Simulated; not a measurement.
# GaPH2 (triplet): wB97M-V, B2PLYP, RPA-PBE over vertical spin and charge gaps and displaced geometries, cc-pVDZ, part 2 of 2

Gaussian basis; cc-pVDZ, all electrons in the functionals, frozen cores in the correlation of double hybrids and RPA. Earlier steps stand in the parts before.

## Step 13: B2PLYP, charge 1, quartet

File in.yaml:

```yaml
crystal:
  periodic: [false, false, false]
  atoms:
    - {symbol: P, position_ang: [0.000000, 0.000000, 1.637183]}
    - {symbol: Ga, position_ang: [0.000000, 0.000000, -0.685019]}
    - {symbol: H, position_ang: [0.000000, -1.364953, -1.462469]}
    - {symbol: H, position_ang: [0.000000, 1.364953, -1.462469]}
basis:
  gaussian: {orbitals: cc-pVDZ}
total_charge: 1
magnetization: {spin_polarized: true, initial_magnetization: 3}
hamiltonian: {xc: {name: B2PLYP}}
correlation: {electrons: outside_noble_gas}
```

Launch:

```sh
dft run in.yaml --threads 1 --pin off --events-out ev --progress --plain --max-ram 2393MiB
```

Output, cut to the lines that bear on the results:

```text
Functional definition: B2PLYP
  name "B2PLYP"
  cite "Grimme, J. Chem. Phys. 124, 034108 (2006) doi:10.1063/1.2148954"
  cite "Becke, Phys. Rev. A 38, 3098 (1988) doi:10.1103/PhysRevA.38.3098"
  cite "Lee, Yang & Parr, Phys. Rev. B 37, 785 (1988) doi:10.1103/PhysRevB.37.785"
[...]
600 factors; integrals over basis functions are off by at most 8.0e-4 eV
[...]
mean field -61671.02479803 eV, -2266.3683592057 hartree, gradient 1.5e-6 eV, S^2 3.756006; 0 other end points of the search recorded, 0 dependent functions left out
19 core orbitals not correlated: weight in the atoms' cores, before any rotation towards them, 0.994 or more for the frozen orbitals, at most 0.006 for the correlated occupied ones
reference -61671.02493954 eV, -2266.3683644060 hartree; 6, 3 occupied and 30, 33 virtual orbitals, 600 factors
second order -4.23688077 eV of doubles, -0.00000000 eV of singles
Total energy: -61672.16889735 eV, -2266.4104040801 hartree
```

It took 6.5 s on 1 thread of AMD EPYC, shared host.

From the report: ⟨S²⟩ of the determinant 3.756 (pure quartet: 3.75).

From charge 0, triplet: +212.4 kcal/mol.

## Step 14: B2PLYP, displaced geometry v1

File in.yaml:

```yaml
crystal:
  periodic: [false, false, false]
  atoms:
    - {symbol: P, position_ang: [0.000649, 0.010727, 1.645517]}
    - {symbol: Ga, position_ang: [-0.000184, -0.005416, -0.687838]}
    - {symbol: H, position_ang: [0.047780, -1.311059, -1.507902]}
    - {symbol: H, position_ang: [-0.054997, 1.356033, -1.478099]}
basis:
  gaussian: {orbitals: cc-pVDZ}
magnetization: {spin_polarized: true, initial_magnetization: 2}
hamiltonian: {xc: {name: B2PLYP}}
correlation: {electrons: outside_noble_gas}
```

Launched as before.

Output, cut to the lines that bear on the results:

```text
Functional definition: B2PLYP
  name "B2PLYP"
  cite "Grimme, J. Chem. Phys. 124, 034108 (2006) doi:10.1063/1.2148954"
  cite "Becke, Phys. Rev. A 38, 3098 (1988) doi:10.1103/PhysRevA.38.3098"
  cite "Lee, Yang & Parr, Phys. Rev. B 37, 785 (1988) doi:10.1103/PhysRevB.37.785"
[...]
600 factors; integrals over basis functions are off by at most 8.1e-4 eV
[...]
mean field -61680.07450510 eV, -2266.7009298065 hartree, gradient 9.5e-6 eV, S^2 2.007608; 2 other end points of the search recorded, 0 dependent functions left out
19 core orbitals not correlated: weight in the atoms' cores, before any rotation towards them, 0.996 or more for the frozen orbitals, at most 0.003 for the correlated occupied ones
reference -61680.07464980 eV, -2266.7009351239 hartree; 6, 4 occupied and 30, 32 virtual orbitals, 600 factors
second order -4.80473205 eV of doubles, -0.00000000 eV of singles
Total energy: -61681.37192745 eV, -2266.7486091984 hartree
```

Wall time 7 s (1 thread of AMD EPYC, shared host).

From the report: ⟨S²⟩ of the determinant 2.008 (pure triplet: 2.00).

From charge 0, triplet: +0.2 kcal/mol.

## Step 15: B2PLYP, displaced geometry v2

File in.yaml:

```yaml
crystal:
  periodic: [false, false, false]
  atoms:
    - {symbol: P, position_ang: [0.112836, -0.004670, 1.629067]}
    - {symbol: Ga, position_ang: [-0.052038, 0.003704, -0.681541]}
    - {symbol: H, position_ang: [0.024582, -1.393673, -1.467172]}
    - {symbol: H, position_ang: [0.107691, 1.280964, -1.448957]}
basis:
  gaussian: {orbitals: cc-pVDZ}
magnetization: {spin_polarized: true, initial_magnetization: 2}
hamiltonian: {xc: {name: B2PLYP}}
correlation: {electrons: outside_noble_gas}
```

Same command.

Output, cut to the lines that bear on the results:

```text
Functional definition: B2PLYP
  name "B2PLYP"
  cite "Grimme, J. Chem. Phys. 124, 034108 (2006) doi:10.1063/1.2148954"
  cite "Becke, Phys. Rev. A 38, 3098 (1988) doi:10.1103/PhysRevA.38.3098"
  cite "Lee, Yang & Parr, Phys. Rev. B 37, 785 (1988) doi:10.1103/PhysRevB.37.785"
[...]
600 factors; integrals over basis functions are off by at most 8.1e-4 eV
[...]
mean field -61679.99677613 eV, -2266.6980733193 hartree, gradient 6.6e-6 eV, S^2 2.007571; 2 other end points of the search recorded, 0 dependent functions left out
19 core orbitals not correlated: weight in the atoms' cores, before any rotation towards them, 0.997 or more for the frozen orbitals, at most 0.003 for the correlated occupied ones
reference -61679.99692014 eV, -2266.6980786115 hartree; 6, 4 occupied and 30, 32 virtual orbitals, 600 factors
second order -4.80705821 eV of doubles, -0.00000000 eV of singles
Total energy: -61681.29482585 eV, -2266.7457757668 hartree
```

Wall time 8 s (1 thread of AMD EPYC, shared host).

From the report: ⟨S²⟩ of the determinant 2.008 (pure triplet: 2.00).

From charge 0, triplet: +2.0 kcal/mol.

## Step 16: RPA-PBE, charge 0, triplet

File in.yaml:

```yaml
crystal:
  periodic: [false, false, false]
  atoms:
    - {symbol: P, position_ang: [0.000000, 0.000000, 1.637183]}
    - {symbol: Ga, position_ang: [0.000000, 0.000000, -0.685019]}
    - {symbol: H, position_ang: [0.000000, -1.364953, -1.462469]}
    - {symbol: H, position_ang: [0.000000, 1.364953, -1.462469]}
basis:
  gaussian: {orbitals: cc-pVDZ}
magnetization: {spin_polarized: true, initial_magnetization: 2}
hamiltonian: {xc: {name: PBE}}
correlation: {method: rpa, electrons: outside_noble_gas}
```

Same command.

Output, cut to the lines that bear on the results:

```text
Functional definition: PBE
  name "PBE"
  cite "Perdew, Burke & Ernzerhof, Phys. Rev. Lett. 77, 3865 (1996) doi:10.1103/PhysRevLett.77.3865"
  parent pbe
[...]
600 factors; integrals over basis functions are off by at most 8.0e-4 eV
[...]
mean field -61683.98286077 eV, -2266.8445592281 hartree, gradient 4.0e-6 eV, S^2 2.004630; 1 other end points of the search recorded, 0 dependent functions left out
19 core orbitals not correlated: weight in the atoms' cores, before any rotation towards them, 0.992 or more for the frozen orbitals, at most 0.006 for the correlated occupied ones
reference -61635.25479566 eV, -2265.0538358644 hartree; 6, 4 occupied and 30, 32 virtual orbitals, 600 factors
Total energy: -61643.32577240 eV, -2265.3504387886 hartree
```

Wall time 7 s (1 thread of AMD EPYC, shared host).

From the report: ⟨S²⟩ of the determinant 2.005 (pure triplet: 2.00).

## Step 17: RPA-PBE, charge 0, singlet

in.yaml, as its differences from that of step 16:

```diff
@@ -9,3 +9,3 @@
   gaussian: {orbitals: cc-pVDZ}
-magnetization: {spin_polarized: true, initial_magnetization: 2}
+magnetization: {spin_polarized: true, initial_magnetization: 0}
 hamiltonian: {xc: {name: PBE}}
```

Launched as before.

Output, cut to the lines that bear on the results:

```text
Functional definition: PBE
  name "PBE"
  cite "Perdew, Burke & Ernzerhof, Phys. Rev. Lett. 77, 3865 (1996) doi:10.1103/PhysRevLett.77.3865"
  parent pbe
[...]
600 factors; integrals over basis functions are off by at most 8.0e-4 eV
[...]
mean field -61683.72689225 eV, -2266.8351525583 hartree, gradient 1.3e-6 eV, S^2 0.933698; 19 other end points of the search recorded, 0 dependent functions left out
19 core orbitals not correlated: weight in the atoms' cores, before any rotation towards them, 0.993 or more for the frozen orbitals, at most 0.005 for the correlated occupied ones
reference -61634.68402569 eV, -2265.0328604547 hartree; 5, 5 occupied and 31, 31 virtual orbitals, 600 factors
Total energy: -61643.01378710 eV, -2265.3389735404 hartree
```

It took 48 s on 1 thread of AMD EPYC, shared host.

From the report: ⟨S²⟩ of the determinant 0.934 (pure singlet: 0.00). The determinant is far from a pure spin state, so its energy mixes those of several spin states (harmless only where they are near-degenerate, as at dissociation).

From charge 0, triplet: +7.2 kcal/mol.

## Step 18: RPA-PBE, charge 0, quintet

in.yaml, as its differences from that of step 17:

```diff
@@ -9,3 +9,3 @@
   gaussian: {orbitals: cc-pVDZ}
-magnetization: {spin_polarized: true, initial_magnetization: 0}
+magnetization: {spin_polarized: true, initial_magnetization: 4}
 hamiltonian: {xc: {name: PBE}}
```

Launched as before.

Output, cut to the lines that bear on the results:

```text
Functional definition: PBE
  name "PBE"
  cite "Perdew, Burke & Ernzerhof, Phys. Rev. Lett. 77, 3865 (1996) doi:10.1103/PhysRevLett.77.3865"
  parent pbe
[...]
600 factors; integrals over basis functions are off by at most 8.0e-4 eV
[...]
mean field -61680.24245933 eV, -2266.7071020104 hartree, gradient 4.2e-6 eV, S^2 6.001868; 9 other end points of the search recorded, 0 dependent functions left out
19 core orbitals not correlated: weight in the atoms' cores, before any rotation towards them, 0.977 or more for the frozen orbitals, at most 0.020 for the correlated occupied ones
reference -61631.46992444 eV, -2264.9147444125 hartree; 7, 3 occupied and 29, 33 virtual orbitals, 600 factors
Total energy: -61639.50531003 eV, -2265.2100393862 hartree
```

Run time: 23 s. Hardware: 1 thread of AMD EPYC, shared host.

From the report: ⟨S²⟩ of the determinant 6.002 (pure quintet: 6.00).

From charge 0, triplet: +88.1 kcal/mol.

## Step 19: RPA-PBE, charge 1, doublet

in.yaml, as its differences from that of step 18:

```diff
@@ -9,3 +9,4 @@
   gaussian: {orbitals: cc-pVDZ}
-magnetization: {spin_polarized: true, initial_magnetization: 4}
+total_charge: 1
+magnetization: {spin_polarized: true, initial_magnetization: 1}
 hamiltonian: {xc: {name: PBE}}
```

Same command.

Output, cut to the lines that bear on the results:

```text
Functional definition: PBE
  name "PBE"
  cite "Perdew, Burke & Ernzerhof, Phys. Rev. Lett. 77, 3865 (1996) doi:10.1103/PhysRevLett.77.3865"
  parent pbe
[...]
600 factors; integrals over basis functions are off by at most 8.0e-4 eV
[...]
mean field -61674.91198050 eV, -2266.5112105267 hartree, gradient 1.5e-6 eV, S^2 0.901499; 18 other end points of the search recorded, 0 dependent functions left out
19 core orbitals not correlated: weight in the atoms' cores, before any rotation towards them, 0.991 or more for the frozen orbitals, at most 0.009 for the correlated occupied ones
reference -61625.84906245 eV, -2264.7081815442 hartree; 5, 4 occupied and 31, 32 virtual orbitals, 600 factors
Total energy: -61634.25145613 eV, -2265.0169638168 hartree
```

Wall time 50 s (1 thread of AMD EPYC, shared host).

From the report: ⟨S²⟩ of the determinant 0.901 (pure doublet: 0.75).

From charge 0, triplet: +209.3 kcal/mol.

## Step 20: RPA-PBE, charge 1, quartet

in.yaml, as its differences from that of step 19:

```diff
@@ -10,3 +10,3 @@
 total_charge: 1
-magnetization: {spin_polarized: true, initial_magnetization: 1}
+magnetization: {spin_polarized: true, initial_magnetization: 3}
 hamiltonian: {xc: {name: PBE}}
```

Same command.

Output, cut to the lines that bear on the results:

```text
Functional definition: PBE
  name "PBE"
  cite "Perdew, Burke & Ernzerhof, Phys. Rev. Lett. 77, 3865 (1996) doi:10.1103/PhysRevLett.77.3865"
  parent pbe
[...]
600 factors; integrals over basis functions are off by at most 8.0e-4 eV
[...]
mean field -61674.72069404 eV, -2266.5041808789 hartree, gradient 5.5e-6 eV, S^2 3.751941; 5 other end points of the search recorded, 0 dependent functions left out
19 core orbitals not correlated: weight in the atoms' cores, before any rotation towards them, 0.989 or more for the frozen orbitals, at most 0.011 for the correlated occupied ones
reference -61626.73597802 eV, -2264.7407750902 hartree; 6, 3 occupied and 30, 33 virtual orbitals, 600 factors
Total energy: -61634.14689066 eV, -2265.0131211064 hartree
```

It took 15 s on 1 thread of AMD EPYC, shared host.

From the report: ⟨S²⟩ of the determinant 3.752 (pure quartet: 3.75).

From charge 0, triplet: +211.7 kcal/mol.

## Step 21: RPA-PBE, displaced geometry v1

File in.yaml:

```yaml
crystal:
  periodic: [false, false, false]
  atoms:
    - {symbol: P, position_ang: [0.000649, 0.010727, 1.645517]}
    - {symbol: Ga, position_ang: [-0.000184, -0.005416, -0.687838]}
    - {symbol: H, position_ang: [0.047780, -1.311059, -1.507902]}
    - {symbol: H, position_ang: [-0.054997, 1.356033, -1.478099]}
basis:
  gaussian: {orbitals: cc-pVDZ}
magnetization: {spin_polarized: true, initial_magnetization: 2}
hamiltonian: {xc: {name: PBE}}
correlation: {method: rpa, electrons: outside_noble_gas}
```

Launched as before.

Output, cut to the lines that bear on the results:

```text
Functional definition: PBE
  name "PBE"
  cite "Perdew, Burke & Ernzerhof, Phys. Rev. Lett. 77, 3865 (1996) doi:10.1103/PhysRevLett.77.3865"
  parent pbe
[...]
600 factors; integrals over basis functions are off by at most 8.1e-4 eV
[...]
mean field -61683.97112987 eV, -2266.8441281254 hartree, gradient 4.5e-6 eV, S^2 2.004691; 2 other end points of the search recorded, 0 dependent functions left out
19 core orbitals not correlated: weight in the atoms' cores, before any rotation towards them, 0.992 or more for the frozen orbitals, at most 0.006 for the correlated occupied ones
reference -61635.24707219 eV, -2265.0535520319 hartree; 6, 4 occupied and 30, 32 virtual orbitals, 600 factors
Total energy: -61643.31433785 eV, -2265.3500185769 hartree
```

Wall time 7 s (1 thread of AMD EPYC, shared host).

From the report: ⟨S²⟩ of the determinant 2.005 (pure triplet: 2.00).

From charge 0, triplet: +0.3 kcal/mol.

## Step 22: RPA-PBE, displaced geometry v2

File in.yaml:

```yaml
crystal:
  periodic: [false, false, false]
  atoms:
    - {symbol: P, position_ang: [0.112836, -0.004670, 1.629067]}
    - {symbol: Ga, position_ang: [-0.052038, 0.003704, -0.681541]}
    - {symbol: H, position_ang: [0.024582, -1.393673, -1.467172]}
    - {symbol: H, position_ang: [0.107691, 1.280964, -1.448957]}
basis:
  gaussian: {orbitals: cc-pVDZ}
magnetization: {spin_polarized: true, initial_magnetization: 2}
hamiltonian: {xc: {name: PBE}}
correlation: {method: rpa, electrons: outside_noble_gas}
```

Launched as before.

Output, cut to the lines that bear on the results:

```text
Functional definition: PBE
  name "PBE"
  cite "Perdew, Burke & Ernzerhof, Phys. Rev. Lett. 77, 3865 (1996) doi:10.1103/PhysRevLett.77.3865"
  parent pbe
[...]
600 factors; integrals over basis functions are off by at most 8.1e-4 eV
[...]
mean field -61683.89871304 eV, -2266.8414668561 hartree, gradient 6.9e-6 eV, S^2 2.004683; 2 other end points of the search recorded, 0 dependent functions left out
19 core orbitals not correlated: weight in the atoms' cores, before any rotation towards them, 0.993 or more for the frozen orbitals, at most 0.007 for the correlated occupied ones
reference -61635.15968639 eV, -2265.0503406629 hartree; 6, 4 occupied and 30, 32 virtual orbitals, 600 factors
Total energy: -61643.22741578 eV, -2265.3468242496 hartree
```

It took 7 s on 1 thread of AMD EPYC, shared host.

From the report: ⟨S²⟩ of the determinant 2.005 (pure triplet: 2.00).

From charge 0, triplet: +2.3 kcal/mol.

## Step 23: The comparison

The yardstick is UCCSDT(Q), where the cluster series has nearly closed. It comes from earlier runs at the same points. Energies in kcal/mol, counted from charge 0, triplet; blanks weren't run or aren't comparable.

```csv
level,triplet to singlet,triplet to quintet,ionisation to the doublet cation,ionisation to the quartet cation,displacement v1,displacement v2
UCCSDT(Q),,86.6,,206.2,0.2,2.2
wB97M-V,7.5,92.7,211.8,215.4,0.2,1.8
B2PLYP,7.0,91.6,212.2,212.4,0.2,2.0
RPA-PBE,7.2,88.1,209.3,211.7,0.3,2.3
```

Largest miss and mean time a point (UCCSDT(Q) took 58 s a point; shared hosts):

```csv
level,largest miss (kcal/mol),where,time a point
wB97M-V,+9.2,ionisation to the quartet cation,30 s
B2PLYP,+6.2,ionisation to the quartet cation,14 s
RPA-PBE,+5.5,ionisation to the quartet cation,22 s
```

## Step 24: Results

This closing draws on all 2 parts.

| quantity | value |
| --- | --- |
| triplet to quintet, UCCSDT(Q) | 86.6 kcal/mol |
| ionisation to the quartet cation, UCCSDT(Q) | 206.2 kcal/mol |
| displacement v1, UCCSDT(Q) | 0.2 kcal/mol |
| displacement v2, UCCSDT(Q) | 2.2 kcal/mol |
| largest miss, wB97M-V | +9.2 kcal/mol (ionisation to the quartet cation) |
| largest miss, B2PLYP | +6.2 kcal/mol (ionisation to the quartet cation) |
| largest miss, RPA-PBE | +5.5 kcal/mol (ionisation to the quartet cation) |

**Reading.** Misses are known at 4 of 6 points at best, and only functionals with that many are ranked. Of the functionals, RPA-PBE keep the smallest largest miss at the points compared (at most 5.5 kcal/mol) and wB97M-V strays most (9.2 kcal/mol, at ionisation to the quartet cation). wB97M-V, B2PLYP, RPA-PBE clearly break the spin symmetry at some points (⟨S²⟩ up to 0.98 above the pure value), so energy there is bought with a mixed spin. Functionals and the yardstick converge differently with the basis, so part of each miss in cc-pVDZ is the basis. The program flags that the yardstick's amplitudes may have other solutions at some points.
